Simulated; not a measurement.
# CH₆InNSi: single points with varied inputs

Aim: run CH₆InNSi under a spread of inputs, and see what each costs and gives.

Computed with an electronic-structure code, Gaussian basis. Level: the settings change from run to run.

## Step 1: The molecule

The structure was relaxed beforehand with PBE0-D4 in a triple-zeta def2 set. In takes a core potential in def2 sets; no spin-orbit term is included.

SMILES `N=[C]([SiH3])[InH2]`, 10 atoms, charge 0, spin multiplicity 1.

Atoms are counted from 1 here; the program's logs count them from 0.

Bond lengths: N1–C2 1.274 Å, N1–H5 1.026 Å, C2–Si3 1.886 Å, C2–In4 2.209 Å, Si3–H6 1.485 Å, Si3–H7 1.490 Å, Si3–H8 1.490 Å, In4–H9 1.722 Å, In4–H10 1.737 Å. Angles: C2–N1–H5 113.0°, N1–C2–Si3 118.6°, N1–C2–In4 119.6°, Si3–C2–In4 121.8°, C2–Si3–H6 113.1°, C2–Si3–H7 107.7°, C2–Si3–H8 107.7°, H6–Si3–H7 110.4°, H6–Si3–H8 110.4°, H7–Si3–H8 107.3°, C2–In4–H9 127.7°, C2–In4–H10 108.2°, H9–In4–H10 124.1°.

## Step 2: r2SCAN0/STO-3G

Options: a grid of angular degree 11, D3(BJ) with three-body dispersion.

in.yaml reads:

```yaml
crystal:
  periodic: [false, false, false]
  atoms:
    - {symbol: N, position_ang: [-0.437516, -0.460312, -1.690335]}
    - {symbol: C, position_ang: [-0.124698, -0.161027, -0.492158]}
    - {symbol: Si, position_ang: [0.345753, -1.551957, 0.690726]}
    - {symbol: In, position_ang: [-0.146079, 1.953711, 0.145716]}
    - {symbol: H, position_ang: [-0.677801, 0.359814, -2.257880]}
    - {symbol: H, position_ang: [0.296368, -2.894736, 0.058676]}
    - {symbol: H, position_ang: [-0.582599, -1.491529, 1.854324]}
    - {symbol: H, position_ang: [1.716159, -1.268983, 1.201967]}
    - {symbol: H, position_ang: [0.235884, 2.588969, 1.700386]}
    - {symbol: H, position_ang: [-0.625491, 2.926059, -1.211432]}
basis:
  gaussian: {orbitals: STO-3G, final_grid: {core_spheres: 5, valence_spheres: 4, degree: 11}}
hamiltonian: {xc: {name: r2SCAN0}, dispersion: d3bjatm}
output: {forces: true}
```

Started as:

```console
dft run in.yaml --threads 4 --pin off --events-out ev --progress --plain --max-ram 10444MiB
```

Log (excerpt; [...] marks lines left out):

```text
Functional definition: r2SCAN0
  name "r2SCAN0"
  cite "Bursch, Neugebauer, Ehlert & Grimme, J. Chem. Phys. 156, 134105 (2022) doi:10.1063/5.0086040"
  cite "Furness, Kaplan, Ning, Perdew & Sun, J. Phys. Chem. Lett. 11, 8208 (2020) doi:10.1021/acs.jpclett.0c02405"
  cite "Furness, Kaplan, Ning, Perdew & Sun, J. Phys. Chem. Lett. 11, 9248 (2020) doi:10.1021/acs.jpclett.0c03077"
  parent r2scan
[...]
680 factors; integrals over basis functions are off by at most 1.0e-4 eV
[...]
mean field -165075.55022440 eV, -6066.4145785200 hartree, gradient 7.4e-6 eV, S^2 0.000000; 0 other end points of the search recorded, 0 dependent functions left out
[...]
reference -165075.55023786 eV, -6066.4145790147 hartree; 41, 41 occupied and 11, 11 virtual orbitals, 680 factors
Total energy: -165075.62665706 eV, -6066.4173873683 hartree
Atom 0 at    -0.437516    -0.460312    -1.690335 Å, force    -0.180433    -3.190454    -1.709906 eV/Å
Atom 1 at    -0.124698    -0.161027    -0.492158 Å, force     0.559450     2.783141     2.901855 eV/Å
Atom 2 at     0.345753    -1.551957     0.690726 Å, force     0.225688    -0.520197     0.624181 eV/Å
Atom 3 at    -0.146079     1.953711     0.145716 Å, force     0.019729     0.513740     0.235407 eV/Å
Atom 4 at    -0.677801     0.359814    -2.257880 Å, force    -0.396675     1.776053    -0.792175 eV/Å
Atom 5 at     0.296368    -2.894736     0.058676 Å, force     0.069660     0.973448     0.575898 eV/Å
Atom 6 at    -0.582599    -1.491529     1.854324 Å, force     0.769749    -0.130032    -0.942979 eV/Å
Atom 7 at     1.716159    -1.268983     1.201967 Å, force    -1.109965    -0.312386    -0.409639 eV/Å
Atom 8 at     0.235884     2.588969     1.700386 Å, force    -0.504249    -0.824254    -2.045925 eV/Å
Atom 9 at    -0.625491     2.926059    -1.211432 Å, force     0.547046    -1.069058     1.563285 eV/Å
Dipole moment:     0.028696     0.363527     0.223706 e Å
```

Wall time 0.4 s (4 threads of AMD EPYC 9R45, shared host).

Largest force 4.060 eV/Å, dipole 2.05 D.

## Step 3: wPBEh/x2c-TZVPPall

Set apart from the defaults: atoms shaken by 0.03 Å, a grid of angular degree 47.

in.yaml reads:

```yaml
crystal:
  periodic: [false, false, false]
  atoms:
    - {symbol: N, position_ang: [-0.397278, -0.458435, -1.667154]}
    - {symbol: C, position_ang: [-0.096819, -0.113400, -0.529666]}
    - {symbol: Si, position_ang: [0.327663, -1.564146, 0.661690]}
    - {symbol: In, position_ang: [-0.167321, 1.921419, 0.097505]}
    - {symbol: H, position_ang: [-0.627857, 0.390091, -2.260564]}
    - {symbol: H, position_ang: [0.312978, -2.854651, 0.097244]}
    - {symbol: H, position_ang: [-0.572307, -1.480751, 1.846953]}
    - {symbol: H, position_ang: [1.726993, -1.311134, 1.217490]}
    - {symbol: H, position_ang: [0.214840, 2.611453, 1.714126]}
    - {symbol: H, position_ang: [-0.673813, 2.931944, -1.147604]}
basis:
  gaussian: {orbitals: x2c-TZVPPall, final_grid: {core_spheres: 20, valence_spheres: 16, degree: 47}}
hamiltonian: {xc: {name: wPBEh}}
output: {forces: true}
```

Launched as before.

Log (excerpt; [...] marks lines left out):

```text
Functional definition: wPBEh
  name "wPBEh"
  cite "Heyd, Scuseria & Ernzerhof, J. Chem. Phys. 118, 8207 (2003) doi:10.1063/1.1564060"
  cite "Krukau, Vydrov, Izmaylov & Scuseria, J. Chem. Phys. 125, 224106 (2006) doi:10.1063/1.2404663"
  cite "Heyd & Scuseria, J. Chem. Phys. 120, 7274 (2004) doi:10.1063/1.1668634"
  cite "Ernzerhof & Perdew, J. Chem. Phys. 109, 3313 (1998) doi:10.1063/1.476928"
  cite "Perdew, Burke & Ernzerhof, Phys. Rev. Lett. 77, 3865 (1996) doi:10.1103/PhysRevLett.77.3865"
  parent pbe
[...]
1673 factors; their error is unknown
125 factors; integrals over basis functions are off by at most 6.6e-7 eV
[...]
mean field -170533.95990276 eV, -6267.0074343566 hartree, gradient 2.2e-5 eV, S^2 0.000000; 0 other end points of the search recorded, 0 dependent functions left out
[...]
Relativity: scalar
Atom 0 at    -0.397278    -0.458435    -1.667154 Å, force    -1.163278     0.580321    -4.212068 eV/Å
Atom 1 at    -0.096819    -0.113400    -0.529666 Å, force     0.970243    -0.851771     3.661099 eV/Å
Atom 2 at     0.327663    -1.564146     0.661690 Å, force     0.782253     1.897564     1.052437 eV/Å
Atom 3 at    -0.167321     1.921419     0.097505 Å, force     0.392860     0.851120     1.531474 eV/Å
Atom 4 at    -0.627857     0.390091    -2.260564 Å, force     0.145299    -1.131646     0.291894 eV/Å
Atom 5 at     0.312978    -2.854651     0.097244 Å, force    -0.165317    -1.355647    -0.762749 eV/Å
Atom 6 at    -0.572307    -1.480751     1.846953 Å, force    -0.078873    -0.030337    -0.075891 eV/Å
Atom 7 at     1.726993    -1.311134     1.217490 Å, force    -0.500653    -0.054439    -0.237256 eV/Å
Atom 8 at     0.214840     2.611453     1.714126 Å, force    -0.148999    -0.331279    -0.637503 eV/Å
Atom 9 at    -0.673813     2.931944    -1.147604 Å, force    -0.233536     0.426114    -0.611437 eV/Å
Dipole moment:    -0.027656     0.209780     0.028796 e Å
```

It took 3 s on 4 threads of AMD EPYC 9R45, shared host; peak memory 0.96 GiB.

Largest force 4.408 eV/Å, dipole 1.03 D.

## Step 4: wPBEh/def2-mTZVPP

Options: high accuracy.

in.yaml reads:

```yaml
crystal:
  periodic: [false, false, false]
  atoms:
    - {symbol: N, position_ang: [-0.437516, -0.460312, -1.690335]}
    - {symbol: C, position_ang: [-0.124698, -0.161027, -0.492158]}
    - {symbol: Si, position_ang: [0.345753, -1.551957, 0.690726]}
    - {symbol: In, position_ang: [-0.146079, 1.953711, 0.145716]}
    - {symbol: H, position_ang: [-0.677801, 0.359814, -2.257880]}
    - {symbol: H, position_ang: [0.296368, -2.894736, 0.058676]}
    - {symbol: H, position_ang: [-0.582599, -1.491529, 1.854324]}
    - {symbol: H, position_ang: [1.716159, -1.268983, 1.201967]}
    - {symbol: H, position_ang: [0.235884, 2.588969, 1.700386]}
    - {symbol: H, position_ang: [-0.625491, 2.926059, -1.211432]}
basis:
  gaussian: {orbitals: def2-mTZVPP}
hamiltonian: {xc: {name: wPBEh}}
accuracy: high
output: {forces: true}
```

Same command.

Log (excerpt; [...] marks lines left out):

```text
Functional definition: wPBEh
  name "wPBEh"
  cite "Heyd, Scuseria & Ernzerhof, J. Chem. Phys. 118, 8207 (2003) doi:10.1063/1.1564060"
  cite "Krukau, Vydrov, Izmaylov & Scuseria, J. Chem. Phys. 125, 224106 (2006) doi:10.1063/1.2404663"
  cite "Heyd & Scuseria, J. Chem. Phys. 120, 7274 (2004) doi:10.1063/1.1668634"
  cite "Ernzerhof & Perdew, J. Chem. Phys. 109, 3313 (1998) doi:10.1063/1.476928"
  cite "Perdew, Burke & Ernzerhof, Phys. Rev. Lett. 77, 3865 (1996) doi:10.1103/PhysRevLett.77.3865"
  parent pbe
[...]
2952 factors; integrals over basis functions are off by at most 6.2e-9 eV
134 factors; integrals over basis functions are off by at most 2.1e-9 eV
[...]
mean field -15669.28916117 eV, -575.8357556474 hartree, gradient 2.6e-8 eV, S^2 0.000000; 0 other end points of the search recorded, 0 dependent functions left out
[...]
Atom 0 at    -0.437516    -0.460312    -1.690335 Å, force    -0.019729     0.002398    -0.072956 eV/Å
Atom 1 at    -0.124698    -0.161027    -0.492158 Å, force     0.000478    -0.033619    -0.007084 eV/Å
Atom 2 at     0.345753    -1.551957     0.690726 Å, force     0.022921    -0.068047     0.058494 eV/Å
Atom 3 at    -0.146079     1.953711     0.145716 Å, force    -0.004018     0.060125     0.002305 eV/Å
Atom 4 at    -0.677801     0.359814    -2.257880 Å, force    -0.000096    -0.015985    -0.003182 eV/Å
Atom 5 at     0.296368    -2.894736     0.058676 Å, force     0.001986     0.014682     0.012151 eV/Å
Atom 6 at    -0.582599    -1.491529     1.854324 Å, force     0.010205    -0.008502    -0.009253 eV/Å
Atom 7 at     1.716159    -1.268983     1.201967 Å, force    -0.011861    -0.010606    -0.003274 eV/Å
Atom 8 at     0.235884     2.588969     1.700386 Å, force     0.007534     0.025427     0.036222 eV/Å
Atom 9 at    -0.625491     2.926059    -1.211432 Å, force    -0.007420     0.034127    -0.013423 eV/Å
Dipole moment:     0.020889     0.274385     0.166044 e Å
```

Run time: 2.8 s. Hardware: 4 threads of AMD EPYC 9R45, shared host; peak memory 0.71 GiB.

Largest force 0.093 eV/Å, dipole 1.54 D.

## Step 5: wB97/STO-3G

Options: a grid of angular degree 23.

in.yaml: that of step 4 with these lines changed.

```diff
@@ -14,5 +14,4 @@
 basis:
-  gaussian: {orbitals: def2-mTZVPP}
-hamiltonian: {xc: {name: wPBEh}}
-accuracy: high
+  gaussian: {orbitals: STO-3G, final_grid: {core_spheres: 8, valence_spheres: 7, degree: 23}}
+hamiltonian: {xc: {name: wB97}}
 output: {forces: true}
```

Launched as before.

Log (excerpt; [...] marks lines left out):

```text
Functional definition: wB97
  name "wB97"
  cite "Chai & Head-Gordon, J. Chem. Phys. 128, 084106 (2008) doi:10.1063/1.2834918"
  cite "Becke, J. Chem. Phys. 107, 8554 (1997) doi:10.1063/1.475007"
[...]
  # The coefficients of nought are those of the uniform gas.
[...]
      + integral(e_c_pw_opposite_spin*poly(b97_u_opposite, 1, cos1, cos2, cos3, cos4))
680 factors; integrals over basis functions are off by at most 1.0e-4 eV
213 factors; integrals over basis functions are off by at most 1.4e-5 eV
[...]
mean field -165078.63437018 eV, -6066.5279187867 hartree, gradient 3.3e-5 eV, S^2 0.000000; 0 other end points of the search recorded, 0 dependent functions left out
[...]
reference -165078.63436503 eV, -6066.5279185978 hartree; 41, 41 occupied and 11, 11 virtual orbitals, 680 factors
Total energy: -165078.63436503 eV, -6066.5279185978 hartree
Atom 0 at    -0.437516    -0.460312    -1.690335 Å, force    -0.214608    -3.501178    -1.934429 eV/Å
Atom 1 at    -0.124698    -0.161027    -0.492158 Å, force     0.642305     3.044639     3.281262 eV/Å
Atom 2 at     0.345753    -1.551957     0.690726 Å, force     0.228870    -0.557597     0.618598 eV/Å
Atom 3 at    -0.146079     1.953711     0.145716 Å, force    -0.036230     0.615076     0.072112 eV/Å
Atom 4 at    -0.677801     0.359814    -2.257880 Å, force    -0.445611     1.952731    -0.904701 eV/Å
Atom 5 at     0.296368    -2.894736     0.058676 Å, force     0.064847     0.936492     0.547853 eV/Å
Atom 6 at    -0.582599    -1.491529     1.854324 Å, force     0.728685    -0.135464    -0.896841 eV/Å
Atom 7 at     1.716159    -1.268983     1.201967 Å, force    -1.051531    -0.307653    -0.392039 eV/Å
Atom 8 at     0.235884     2.588969     1.700386 Å, force    -0.493923    -0.900695    -2.035421 eV/Å
Atom 9 at    -0.625491     2.926059    -1.211432 Å, force     0.577197    -1.146352     1.643607 eV/Å
Dipole moment:     0.027979     0.389433     0.229924 e Å
```

It took 0.4 s on 4 threads of AMD EPYC 9R45, shared host.

Largest force 4.522 eV/Å, dipole 2.18 D.

## Step 6: PBEsol/def2-SVP

Set apart from the defaults: charge +1, multiplicity 2, D3(BJ) with three-body dispersion.

in.yaml: that of step 5 with these lines changed.

```diff
@@ -14,4 +14,6 @@
 basis:
-  gaussian: {orbitals: STO-3G, final_grid: {core_spheres: 8, valence_spheres: 7, degree: 23}}
-hamiltonian: {xc: {name: wB97}}
+  gaussian: {orbitals: def2-SVP}
+total_charge: 1
+magnetization: {spin_polarized: true, initial_magnetization: 1}
+hamiltonian: {xc: {name: PBEsol}, dispersion: d3bjatm}
 output: {forces: true}
```

Same command.

Log (excerpt; [...] marks lines left out):

```text
Functional definition: PBEsol
  name "PBEsol"
  cite "Perdew et al., Phys. Rev. Lett. 100, 136406 (2008) doi:10.1103/PhysRevLett.100.136406"
  cite "Perdew, Burke & Ernzerhof, Phys. Rev. Lett. 77, 3865 (1996) doi:10.1103/PhysRevLett.77.3865"
  parent pbesol
[...]
1190 factors; their error is unknown
[...]
mean field -15622.69095277 eV, -574.1233030742 hartree, gradient 6.1e-5 eV, S^2 0.751421; 1 other end points of the search recorded, 0 dependent functions left out
[...]
reference -15622.69100103 eV, -574.1233048477 hartree; 27, 26 occupied and 75, 76 virtual orbitals, 1190 factors
Total energy: -15622.79125557 eV, -574.1269891340 hartree
Atom 0 at    -0.437516    -0.460312    -1.690335 Å, force     0.691443     1.613587     2.967387 eV/Å
Atom 1 at    -0.124698    -0.161027    -0.492158 Å, force    -0.617002    -2.121403    -2.876865 eV/Å
Atom 2 at     0.345753    -1.551957     0.690726 Å, force     0.479673    -0.932748     1.368118 eV/Å
Atom 3 at    -0.146079     1.953711     0.145716 Å, force    -0.062819     1.812377     0.387344 eV/Å
Atom 4 at    -0.677801     0.359814    -2.257880 Å, force    -0.391972     0.043179    -1.360530 eV/Å
Atom 5 at     0.296368    -2.894736     0.058676 Å, force    -0.116858    -0.054893    -0.430415 eV/Å
Atom 6 at    -0.582599    -1.491529     1.854324 Å, force    -0.283279     0.226919     0.081740 eV/Å
Atom 7 at     1.716159    -1.268983     1.201967 Å, force     0.238566     0.277136    -0.066418 eV/Å
Atom 8 at     0.235884     2.588969     1.700386 Å, force     0.073898    -0.489390     0.095822 eV/Å
Atom 9 at    -0.625491     2.926059    -1.211432 Å, force    -0.011651    -0.374764    -0.166185 eV/Å
Dipole moment:    -0.025699    -0.281116    -0.184617 e Å
```

Run time: 0.7 s. Hardware: 4 threads of AMD EPYC 9R45, shared host.

Largest force 3.627 eV/Å, ⟨S²⟩ 0.751.

[end of part 1 of 2]
